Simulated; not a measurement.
**C₄H₃F₇: one molecule under many settings**

Aim: run C₄H₃F₇ under a spread of inputs, and see what each costs and gives.

Program: an electronic-structure code, Gaussian basis. Level of theory: the settings change from run to run. These are calculated values, not measurements.

## 1. The molecule

An earlier PBE0-D4 in a triple-zeta def2 set relaxation fixed the geometry.

14 atoms, charge 0, spin multiplicity 1.

Atoms are counted from 1 here; the program's logs count them from 0.

Bond lengths: F1–C2 1.367 Å, C2–C3 1.517 Å, C2–H12 1.090 Å, C2–H13 1.092 Å, C3–F4 1.345 Å, C3–F5 1.356 Å, C3–C6 1.548 Å, C6–F7 1.346 Å, C6–F8 1.342 Å, C6–C9 1.536 Å, C9–F10 1.351 Å, C9–F11 1.341 Å, C9–H14 1.092 Å. Angles: F1–C2–C3 108.4°, F1–C2–H12 109.3°, F1–C2–H13 109.5°, C3–C2–H12 110.3°, C3–C2–H13 109.1°, H12–C2–H13 110.2°, C2–C3–F4 109.3°, C2–C3–F5 110.3°, C2–C3–C6 114.7°, F4–C3–F5 107.5°, F4–C3–C6 107.6°, F5–C3–C6 107.1°, C3–C6–F7 108.8°, C3–C6–F8 108.4°, C3–C6–C9 114.6°, F7–C6–F8 108.5°, F7–C6–C9 109.6°, F8–C6–C9 106.8° and more.

## 2. MP2/cc-pVTZ

Set apart from the defaults: unrestricted orbitals, atoms shaken by 0.08 Å.

The input, in.yaml:

```yaml
crystal:
  periodic: [false, false, false]
  atoms:
    - {symbol: F, position_ang: [-2.369245, 1.474487, -0.388448]}
    - {symbol: C, position_ang: [-1.298270, 0.655571, -0.709041]}
    - {symbol: C, position_ang: [-0.660993, 0.201474, 0.427994]}
    - {symbol: F, position_ang: [-1.576926, -0.256020, 1.595472]}
    - {symbol: F, position_ang: [-0.149885, 1.315361, 1.034038]}
    - {symbol: C, position_ang: [0.488583, -0.761070, 0.472891]}
    - {symbol: F, position_ang: [-0.006057, -1.831938, -0.193921]}
    - {symbol: F, position_ang: [0.726499, -1.391034, 1.679560]}
    - {symbol: C, position_ang: [1.768764, -0.037209, -0.087657]}
    - {symbol: F, position_ang: [1.477649, 0.419905, -1.369785]}
    - {symbol: F, position_ang: [2.468333, -1.139171, -0.255135]}
    - {symbol: H, position_ang: [-0.849474, 1.083763, -1.384696]}
    - {symbol: H, position_ang: [-1.823626, -0.438134, -1.029780]}
    - {symbol: H, position_ang: [2.067124, 0.635524, 0.386653]}
basis:
  gaussian: {orbitals: cc-pVTZ}
magnetization: {spin_polarized: true, initial_magnetization: 0}
hamiltonian: {xc: {name: HF}}
correlation: {method: mp2}
```

Launch:

```
dft run in.yaml --threads 4 --pin off --events-out ev --progress --plain --max-ram 66560MiB --backend cuda --devices 0, --max-vram 37GiB
```

Log:

```text
Functional definition: HF
  name "HF"
  cite "Fock, Z. Phys. 61, 126 (1930) doi:10.1007/BF01340294"
  parent pbe
  exchange = exact_x
  correlation = 0
2282 factors; integrals over basis functions are off by at most 8.7e-4 eV
mean field evaluation 1: about -23106.5299 eV, gradient 4.4e1 eV
mean field evaluation 2: about -23106.5434 eV, gradient 4.4e1 eV
mean field evaluation 4: about -23113.7154 eV, gradient 4.3e0 eV
mean field evaluation 8: about -23113.8267 eV, gradient 1.7e-1 eV
mean field -23113.82693382 eV, -849.4174727034 hartree, gradient 3.5e-6 eV, S^2 0.000000; 0 other end points of the search recorded, 0 dependent functions left out
11 core orbitals not correlated: weight in the atoms' cores, before any rotation towards them, 1.000 or more for the frozen orbitals, at most 0.000 for the correlated occupied ones
reference -23113.82693382 eV, -849.4174727034 hartree; 34, 34 occupied and 327, 327 virtual orbitals, 2282 factors
second order -65.39126312 eV of doubles, -0.00000000 eV of singles
Total energy: -23179.21819694 eV, -851.8205572993 hartree
```

Run time: 5.5 s. Hardware: 1 × H100 (card shared with other runs) with 4 threads of AMD EPYC 7R13, shared host; peak host memory 0.89 GiB.

⟨S²⟩ 0.000.

## 3. r2SCAN/ANO-RCC-VTZP

Options: unrestricted orbitals, relativity set to none, the search for lower states set to off.

The input, in.yaml:

```yaml
crystal:
  periodic: [false, false, false]
  atoms:
    - {symbol: F, position_ang: [-2.407701, 1.553980, -0.412947]}
    - {symbol: C, position_ang: [-1.435367, 0.636619, -0.697604]}
    - {symbol: C, position_ang: [-0.722860, 0.277519, 0.592624]}
    - {symbol: F, position_ang: [-1.616023, -0.206233, 1.473939]}
    - {symbol: F, position_ang: [-0.162742, 1.382517, 1.143667]}
    - {symbol: C, position_ang: [0.401798, -0.775682, 0.438837]}
    - {symbol: F, position_ang: [-0.050896, -1.785815, -0.327396]}
    - {symbol: F, position_ang: [0.696002, -1.261852, 1.655062]}
    - {symbol: C, position_ang: [1.711919, -0.230859, -0.149592]}
    - {symbol: F, position_ang: [1.480208, 0.277065, -1.379815]}
    - {symbol: F, position_ang: [2.579053, -1.246050, -0.270071]}
    - {symbol: H, position_ang: [-0.732009, 1.066038, -1.411675]}
    - {symbol: H, position_ang: [-1.894109, -0.261965, -1.114911]}
    - {symbol: H, position_ang: [2.139825, 0.545518, 0.488880]}
basis:
  gaussian: {orbitals: ANO-RCC-VTZP}
magnetization: {spin_polarized: true, initial_magnetization: 0}
hamiltonian: {xc: {name: r2SCAN}, pseudopotentials: {relativity: none}}
scf: {lower_state_search: off}
output: {forces: true}
```

Same command.

Log:

```text
Functional definition: r2SCAN
  name "r2SCAN"
  cite "Furness, Kaplan, Ning, Perdew & Sun, J. Phys. Chem. Lett. 11, 8208 (2020) doi:10.1021/acs.jpclett.0c02405"
  cite "Furness, Kaplan, Ning, Perdew & Sun, J. Phys. Chem. Lett. 11, 9248 (2020) doi:10.1021/acs.jpclett.0c03077"
  parent r2scan
  parameter k0 = 0.174
  parameter k1 = 0.065
  parameter a1 = 4.9479
  exchange = r2scan_x(k0 = k0, k1 = k1, a1 = a1)
  correlation = r2scan_c
these checks for a lower state are left out or cut short: stability, starts, cluster_reference, orbital_swaps, neighbouring_geometries, increment
2520 factors; their error is unknown
mean field evaluation 1: about -23208.9899 eV, gradient 3.9e1 eV
mean field evaluation 2: about -23207.3945 eV, gradient 4.6e1 eV
mean field evaluation 4: about -23213.3664 eV, gradient 2.1e0 eV
mean field evaluation 8: about -23213.3957 eV, gradient 7.5e-2 eV
mean field evaluation 16: about -23213.3372 eV, gradient 1.5e-4 eV
mean field -23213.33719717 eV, -853.0744074311 hartree, gradient 3.2e-6 eV, S^2 0.000000; 0 other end points of the search recorded, 0 dependent functions left out
the calculation of the forces begins
reference -23213.33723118 eV, -853.0744086807 hartree; 45, 45 occupied and 327, 327 virtual orbitals, 2520 factors
WARN: the results are in doubt because the basis set is contracted for relativity, which is off
Total energy: -23213.33723118 eV, -853.0744086807 hartree
Atom 0 at    -2.407701     1.553980    -0.412947 Å, force    -0.241469     0.232913     0.105880 eV/Å
Atom 1 at    -1.435367     0.636619    -0.697604 Å, force     0.208513    -0.227997    -0.192479 eV/Å
Atom 2 at    -0.722860     0.277519     0.592624 Å, force     0.058455    -0.127698    -0.314336 eV/Å
Atom 3 at    -1.616023    -0.206233     1.473939 Å, force    -0.246873    -0.129709     0.239345 eV/Å
Atom 4 at    -0.162742     1.382517     1.143667 Å, force     0.144682     0.311006     0.156531 eV/Å
Atom 5 at     0.401798    -0.775682     0.438837 Å, force     0.029747     0.296132    -0.101887 eV/Å
Atom 6 at    -0.050896    -1.785815    -0.327396 Å, force    -0.112663    -0.279101    -0.221327 eV/Å
Atom 7 at     0.696002    -1.261852     1.655062 Å, force     0.081636    -0.128774     0.342665 eV/Å
Atom 8 at     1.711919    -0.230859    -0.149592 Å, force    -0.050619     0.202404     0.348451 eV/Å
Atom 9 at     1.480208     0.277065    -1.379815 Å, force    -0.077909     0.116614    -0.336707 eV/Å
Atom 10 at     2.579053    -1.246050    -0.270071 Å, force     0.201032    -0.285234    -0.032097 eV/Å
Atom 11 at    -0.732009     1.066038    -1.411675 Å, force    -0.005920     0.007122     0.002274 eV/Å
Atom 12 at    -1.894109    -0.261965    -1.114911 Å, force    -0.010467     0.004523    -0.000081 eV/Å
Atom 13 at     2.139825     0.545518     0.488880 Å, force     0.021853     0.007799     0.003768 eV/Å
Dipole moment:     0.185885     0.085602    -0.225210 e Å
In doubt: the basis set is contracted for relativity, which is off
Checks for a lower state left out: stability, starts, cluster_reference, orbital_swaps, neighbouring_geometries, increment
```

Wall time 9.5 s (1 × H100 (card shared with other runs) with 4 threads of AMD EPYC 7R13, shared host); peak host memory 1.2 GiB.

Largest force 0.406 eV/Å, dipole 1.46 D, ⟨S²⟩ 0.000. The log holds a warning on this run.

## 4. CCSDT/STO-3G

Options: density fitting with cc-pVTZ-jkfit, correlated electrons set to outside_noble_gas.

Edit in.yaml of step 3 so:

```diff
@@ -18,6 +18,4 @@
 basis:
-  gaussian: {orbitals: ANO-RCC-VTZP}
-magnetization: {spin_polarized: true, initial_magnetization: 0}
-hamiltonian: {xc: {name: r2SCAN}, pseudopotentials: {relativity: none}}
-scf: {lower_state_search: off}
-output: {forces: true}
+  gaussian: {orbitals: STO-3G, fitting: {mean_field: cc-pVTZ-jkfit}}
+hamiltonian: {xc: {name: HF}}
+correlation: {method: ccsdt, electrons: outside_noble_gas}
```

Launch:

```
dft run in.yaml --threads 4 --pin off --events-out ev --progress --plain --max-ram 66560MiB --backend cpu
```

Log:

```text
Functional definition: HF
  name "HF"
  cite "Fock, Z. Phys. 61, 126 (1930) doi:10.1007/BF01340294"
  parent pbe
  exchange = exact_x
  correlation = 0
959 factors; integrals over basis functions are off by at most 8.1e-4 eV
mean field evaluation 1: about -22780.2839 eV, gradient 6.0e1 eV
mean field evaluation 2: about -22791.2770 eV, gradient 2.2e1 eV
mean field evaluation 4: about -22792.7400 eV, gradient 5.5e-1 eV
mean field evaluation 8: about -22780.2822 eV, gradient 6.0e1 eV
mean field -22792.74189312 eV, -837.6178150967 hartree, gradient 1.0e-6 eV, S^2 0.000000; 0 other end points of the search recorded, 0 dependent functions left out
11 core orbitals not correlated: weight in the atoms' cores, before any rotation towards them, 1.000 or more for the frozen orbitals, at most 0.000 for the correlated occupied ones
reference -22792.74189312 eV, -837.6178150967 hartree; 34, 34 occupied and 13, 13 virtual orbitals, 959 factors
second order -8.05343582 eV of doubles, -0.00000000 eV of singles
cycle   1  -9.47400290 eV  change    -1.4e0 eV  update   1.2e-1
cycle   2  -10.27235539 eV  change   -8.0e-1 eV  update   4.7e-2
cycle   3  -10.55767240 eV  change   -2.9e-1 eV  update   2.5e-2
cycle   4  -10.58852399 eV  change   -3.1e-2 eV  update   5.7e-3
cycle   5  -10.59183699 eV  change   -3.3e-3 eV  update   2.8e-3
cycle   6  -10.59162011 eV  change    2.2e-4 eV  update   8.8e-4
cycle   7  -10.59149451 eV  change    1.3e-4 eV  update   3.5e-4
cycle   8  -10.59136595 eV  change    1.3e-4 eV  update   1.4e-4
cycle   9  -10.59137013 eV  change   -4.2e-6 eV  update   5.9e-5
cycle  10  -10.59139264 eV  change   -2.3e-5 eV  update   1.9e-5
cycle  11  -10.59138751 eV  change    5.1e-6 eV  update   8.1e-6
Total energy: -22803.33328063 eV, -838.0070414086 hartree
```

It took 41 s on 4 threads of AMD EPYC 7R13, shared host; peak memory 1 GiB.

T1 0.008.

## 5. wB97X-V/cc-pVTZ

This run has atoms shaken by 0.15 Å.

The input, in.yaml:

```yaml
crystal:
  periodic: [false, false, false]
  atoms:
    - {symbol: F, position_ang: [-2.597244, 1.442720, -0.243885]}
    - {symbol: C, position_ang: [-1.816224, 0.361732, -0.630002]}
    - {symbol: C, position_ang: [-0.848936, 0.375058, 0.710615]}
    - {symbol: F, position_ang: [-1.498759, -0.311250, 1.723159]}
    - {symbol: F, position_ang: [0.076331, 1.517297, 1.238155]}
    - {symbol: C, position_ang: [0.393546, -0.715875, 0.373634]}
    - {symbol: F, position_ang: [-0.317439, -2.044861, -0.475419]}
    - {symbol: F, position_ang: [0.428410, -1.230484, 1.771958]}
    - {symbol: C, position_ang: [1.803506, -0.354487, 0.164897]}
    - {symbol: F, position_ang: [1.506835, 0.196979, -1.277524]}
    - {symbol: F, position_ang: [2.755218, -1.321035, -0.307172]}
    - {symbol: H, position_ang: [-0.726325, 1.403747, -1.537733]}
    - {symbol: H, position_ang: [-1.904564, -0.181692, -1.237781]}
    - {symbol: H, position_ang: [1.939851, 0.504774, 0.761387]}
basis:
  gaussian: {orbitals: cc-pVTZ}
hamiltonian: {xc: {name: wB97X-V}}
```

Launch:

```
dft run in.yaml --threads 4 --pin off --events-out ev --progress --plain --max-ram 66560MiB --backend cuda --devices 0, --max-vram 37GiB
```

Log:

```text
Functional definition: wB97X-V
  name "wB97X-V"
  cite "Mardirossian & Head-Gordon, Phys. Chem. Chem. Phys. 16, 9904 (2014) doi:10.1039/C3CP54374A"
  cite "Becke, J. Chem. Phys. 107, 8554 (1997) doi:10.1063/1.475007"
  cite "Vydrov & Van Voorhis, J. Chem. Phys. 133, 244103 (2010) doi:10.1063/1.3521275"
  parameter omega = 0.3/bohr
  parameter cx = 0.167
  parameter cx1 = 0.603
  parameter cx2 = 1.194
  parameter css0 = 0.556
  parameter css1 = -0.257
  parameter cos0 = 1.219
  parameter cos1 = -1.850
  parameter b = 6.0
  parameter c = 0.01
  exchange = spin_sum(e_x_unif_sr(omega)*poly(b97_u_x, 1 - cx, cx1, cx2)) + cx*exact_x_sr(omega) + exact_x_lr(omega)
  correlation = spin_sum(e_c_pw_same_spin*poly(b97_u_same, css0, css1))
      + integral(e_c_pw_opposite_spin*poly(b97_u_opposite, cos0, cos1)) + vv10(b, c)
1858 factors; their error is unknown
408 factors; integrals over basis functions are off by at most 1.1e-5 eV
mean field evaluation 1: about -23195.9446 eV, gradient 7.0e1 eV
mean field evaluation 2: about -23188.8440 eV, gradient 1.0e2 eV
mean field evaluation 4: about -23204.1446 eV, gradient 5.5e0 eV
mean field evaluation 8: about -23204.1916 eV, gradient 1.6e-1 eV
mean field evaluation 16: about -23204.1455 eV, gradient 1.2e-3 eV
mean field -23204.14545715 eV, -852.7366172155 hartree, gradient 5.3e-5 eV, S^2 0.000000; 0 other end points of the search recorded, 0 dependent functions left out
reference -23204.14545568 eV, -852.7366171615 hartree; 45, 45 occupied and 327, 327 virtual orbitals, 1858 factors
Total energy: -23204.14545568 eV, -852.7366171615 hartree
```

Wall time 13 s (1 × H100 (card shared with other runs) with 4 threads of AMD EPYC 7R13, shared host); peak host memory 0.96 GiB.

## 6. B97M-V/cc-pVTZ-DK

Options: high accuracy.

The input, in.yaml:

```yaml
crystal:
  periodic: [false, false, false]
  atoms:
    - {symbol: F, position_ang: [-2.407701, 1.553980, -0.412947]}
    - {symbol: C, position_ang: [-1.435367, 0.636619, -0.697604]}
    - {symbol: C, position_ang: [-0.722860, 0.277519, 0.592624]}
    - {symbol: F, position_ang: [-1.616023, -0.206233, 1.473939]}
    - {symbol: F, position_ang: [-0.162742, 1.382517, 1.143667]}
    - {symbol: C, position_ang: [0.401798, -0.775682, 0.438837]}
    - {symbol: F, position_ang: [-0.050896, -1.785815, -0.327396]}
    - {symbol: F, position_ang: [0.696002, -1.261852, 1.655062]}
    - {symbol: C, position_ang: [1.711919, -0.230859, -0.149592]}
    - {symbol: F, position_ang: [1.480208, 0.277065, -1.379815]}
    - {symbol: F, position_ang: [2.579053, -1.246050, -0.270071]}
    - {symbol: H, position_ang: [-0.732009, 1.066038, -1.411675]}
    - {symbol: H, position_ang: [-1.894109, -0.261965, -1.114911]}
    - {symbol: H, position_ang: [2.139825, 0.545518, 0.488880]}
basis:
  gaussian: {orbitals: cc-pVTZ-DK}
hamiltonian: {xc: {name: B97M-V}}
accuracy: high
```

The command is unchanged.

Log:

```text
Functional definition: B97M-V
  name "B97M-V"
  cite "Mardirossian & Head-Gordon, J. Chem. Phys. 142, 074111 (2015) doi:10.1063/1.4907719"
  cite "Becke, J. Chem. Phys. 107, 8554 (1997) doi:10.1063/1.475007"
  cite "Vydrov & Van Voorhis, J. Chem. Phys. 133, 244103 (2010) doi:10.1063/1.3521275"
  # Of w^i u^j: cxij and so on, Table III.
  parameter cx00 = 1.000
  parameter cx01 = 1.308
  parameter cx02 = 1.901
  parameter cx10 = 0.416
  parameter cx11 = 3.070
  parameter css00 = 1.000
  parameter css02 = -1.855
  parameter css10 = -5.668
  parameter css32 = -20.497
  parameter css42 = -20.364
  parameter cos00 = 1.000
  parameter cos01 = 1.573
  parameter cos03 = -6.298
  parameter cos10 = 2.535
  parameter cos32 = -6.427
  parameter b = 6.0
  parameter c = 0.01
  gx(w, u) = cx00 + cx01*u + cx02*u^2 + (cx10 + cx11*u)*w
  gss(w, u) = css00 + css02*u^2 + css10*w + (css32*w^3 + css42*w^4)*u^2
  gos(w, u) = cos00 + cos01*u + cos03*u^3 + cos10*w + cos32*w^3*u^2
  exchange = spin_sum(e_x_unif_s*gx(b97_w, b97_u_x))
  correlation = spin_sum(e_c_pw_mod_same_spin*gss(b97_w, b97_u_same))
      + integral(e_c_pw_mod_opposite_spin*gos(b97_w_opposite, b97_u_opposite)) + vv10(b, c)
6811 factors; integrals over basis functions are off by at most 6.4e-8 eV
mean field evaluation 1: about -23230.8777 eV, gradient 5.2e1 eV
mean field evaluation 2: about -23229.7138 eV, gradient 6.0e1 eV
mean field evaluation 4: about -23234.7484 eV, gradient 2.9e0 eV
mean field evaluation 8: about -23234.7551 eV, gradient 3.2e-1 eV
mean field evaluation 16: about -23234.7552 eV, gradient 1.2e-4 eV
mean field -23234.75519406 eV, -853.8615042988 hartree, gradient 7.8e-8 eV, S^2 0.000000; 0 other end points of the search recorded, 0 dependent functions left out
reference -23234.75519888 eV, -853.8615044762 hartree; 45, 45 occupied and 327, 327 virtual orbitals, 6811 factors
Total energy: -23234.75519888 eV, -853.8615044762 hartree
Relativity: scalar
```

It took 22 s on 1 × H100 (card shared with other runs) with 4 threads of AMD EPYC 7R13, shared host; peak host memory 1.9 GiB.

## 7. r2SCAN0/cc-pVDZ

This run has charge +1, multiplicity 2, D4 dispersion, high accuracy.

Edit in.yaml of step 6 so:

```diff
@@ -18,4 +18,7 @@
 basis:
-  gaussian: {orbitals: cc-pVTZ-DK}
-hamiltonian: {xc: {name: B97M-V}}
+  gaussian: {orbitals: cc-pVDZ}
+total_charge: 1
+magnetization: {spin_polarized: true, initial_magnetization: 1}
+hamiltonian: {xc: {name: r2SCAN0}, dispersion: d4}
 accuracy: high
+output: {forces: true}
```

Launch:

```
dft run in.yaml --threads 4 --pin off --events-out ev --progress --plain --max-ram 66560MiB --backend cpu
```

Log:

```text
Functional definition: r2SCAN0
  name "r2SCAN0"
  cite "Bursch, Neugebauer, Ehlert & Grimme, J. Chem. Phys. 156, 134105 (2022) doi:10.1063/5.0086040"
  cite "Furness, Kaplan, Ning, Perdew & Sun, J. Phys. Chem. Lett. 11, 8208 (2020) doi:10.1021/acs.jpclett.0c02405"
  cite "Furness, Kaplan, Ning, Perdew & Sun, J. Phys. Chem. Lett. 11, 9248 (2020) doi:10.1021/acs.jpclett.0c03077"
  parent r2scan
  parameter a = 0.25
  parameter k0 = 0.174
  parameter k1 = 0.065
  parameter a1 = 4.9479
  exchange = (1 - a)*r2scan_x(k0 = k0, k1 = k1, a1 = a1) + a*exact_x
  correlation = r2scan_c
3968 factors; integrals over basis functions are off by at most 5.3e-9 eV
mean field evaluation 1: about -23185.3124 eV, gradient 4.0e1 eV
mean field evaluation 2: about -23177.6507 eV, gradient 6.1e1 eV
mean field evaluation 4: about -23190.1266 eV, gradient 3.7e0 eV
mean field evaluation 8: about -23190.6548 eV, gradient 1.2e0 eV
mean field evaluation 16: about -23190.6623 eV, gradient 1.5e-2 eV
mean field evaluation 32: about -23190.6623 eV, gradient 1.2e-5 eV
mean field -23190.66231882 eV, -852.2411210212 hartree, gradient 9.0e-8 eV, S^2 0.753925; 2 other end points of the search recorded, 0 dependent functions left out
the calculation of the forces begins
reference -23190.66231969 eV, -852.2411210531 hartree; 45, 44 occupied and 124, 125 virtual orbitals, 3968 factors
Total energy: -23190.75514088 eV, -852.2445321691 hartree
Atom 0 at    -2.407701     1.553980    -0.412947 Å, force     1.114596    -0.951180     0.146646 eV/Å
Atom 1 at    -1.435367     0.636619    -0.697604 Å, force    -1.284401     1.067613    -1.888211 eV/Å
Atom 2 at    -0.722860     0.277519     0.592624 Å, force    -1.530869     2.329368     3.457696 eV/Å
Atom 3 at    -1.616023    -0.206233     1.473939 Å, force     1.189555     0.257630    -1.030607 eV/Å
Atom 4 at    -0.162742     1.382517     1.143667 Å, force    -0.348992    -1.252568    -0.733574 eV/Å
Atom 5 at     0.401798    -0.775682     0.438837 Å, force     0.173279    -4.257532     0.742450 eV/Å
Atom 6 at    -0.050896    -1.785815    -0.327396 Å, force     0.325374     1.281992     0.697633 eV/Å
Atom 7 at     0.696002    -1.261852     1.655062 Å, force    -0.496882     0.798996    -1.315011 eV/Å
Atom 8 at     1.711919    -0.230859    -0.149592 Å, force     2.347829     0.421549    -2.243895 eV/Å
Atom 9 at     1.480208     0.277065    -1.379815 Å, force    -0.232881    -0.437371     1.028756 eV/Å
Atom 10 at     2.579053    -1.246050    -0.270071 Å, force    -1.241558     0.764685     0.342443 eV/Å
Atom 11 at    -0.732009     1.066038    -1.411675 Å, force     0.211604     0.145192     0.078011 eV/Å
Atom 12 at    -1.894109    -0.261965    -1.114911 Å, force    -0.098703    -0.390167     0.235326 eV/Å
Atom 13 at     2.139825     0.545518     0.488880 Å, force    -0.127949     0.221795     0.482336 eV/Å
Dipole moment:     0.058607     0.174843    -0.261358 e Å
```

Wall time 39 s (4 threads of AMD EPYC 7R13, shared host); peak memory 1.9 GiB.

Largest force 4.441 eV/Å, ⟨S²⟩ 0.754.

## 8. PBEsol/def2-TZVPD

This run has density fitting with cc-pVTZ-jkfit.

Edit in.yaml of step 7 so:

```diff
@@ -18,7 +18,3 @@
 basis:
-  gaussian: {orbitals: cc-pVDZ}
-total_charge: 1
-magnetization: {spin_polarized: true, initial_magnetization: 1}
-hamiltonian: {xc: {name: r2SCAN0}, dispersion: d4}
-accuracy: high
-output: {forces: true}
+  gaussian: {orbitals: def2-TZVPD, fitting: {mean_field: cc-pVTZ-jkfit}}
+hamiltonian: {xc: {name: PBEsol}}
```

Launch:

```
dft run in.yaml --threads 4 --pin off --events-out ev --progress --plain --max-ram 66560MiB --backend cuda --devices 0, --max-vram 37GiB
```

Log:

```text
Functional definition: PBEsol
  name "PBEsol"
  cite "Perdew et al., Phys. Rev. Lett. 100, 136406 (2008) doi:10.1103/PhysRevLett.100.136406"
  cite "Perdew, Burke & Ernzerhof, Phys. Rev. Lett. 77, 3865 (1996) doi:10.1103/PhysRevLett.77.3865"
  parent pbesol
  exchange = pbesol_x
  correlation = pbesol_c
the host takes the grids with the factors
959 factors; integrals over basis functions are off by at most 8.3e-1 eV
mean field evaluation 1: about -23124.0129 eV, gradient 5.5e1 eV
mean field evaluation 2: about -23122.0350 eV, gradient 6.5e1 eV
mean field evaluation 4: about -23129.1922 eV, gradient 5.3e0 eV
mean field evaluation 8: about -23129.2391 eV, gradient 1.9e-1 eV
mean field evaluation 16: about -23129.2392 eV, gradient 1.2e-4 eV
mean field -23129.23919026 eV, -849.9838626805 hartree, gradient 3.3e-5 eV, S^2 0.000000; 0 other end points of the search recorded, 0 dependent functions left out
reference -23129.23926700 eV, -849.9838655007 hartree; 45, 45 occupied and 410, 410 virtual orbitals, 959 factors
Total energy: -23129.23926700 eV, -849.9838655007 hartree
```

It took 9 s on 1 × H100 (card shared with other runs) with 4 threads of AMD EPYC 7R13, shared host; peak host memory 1.9 GiB.

[end of part 1 of 2]
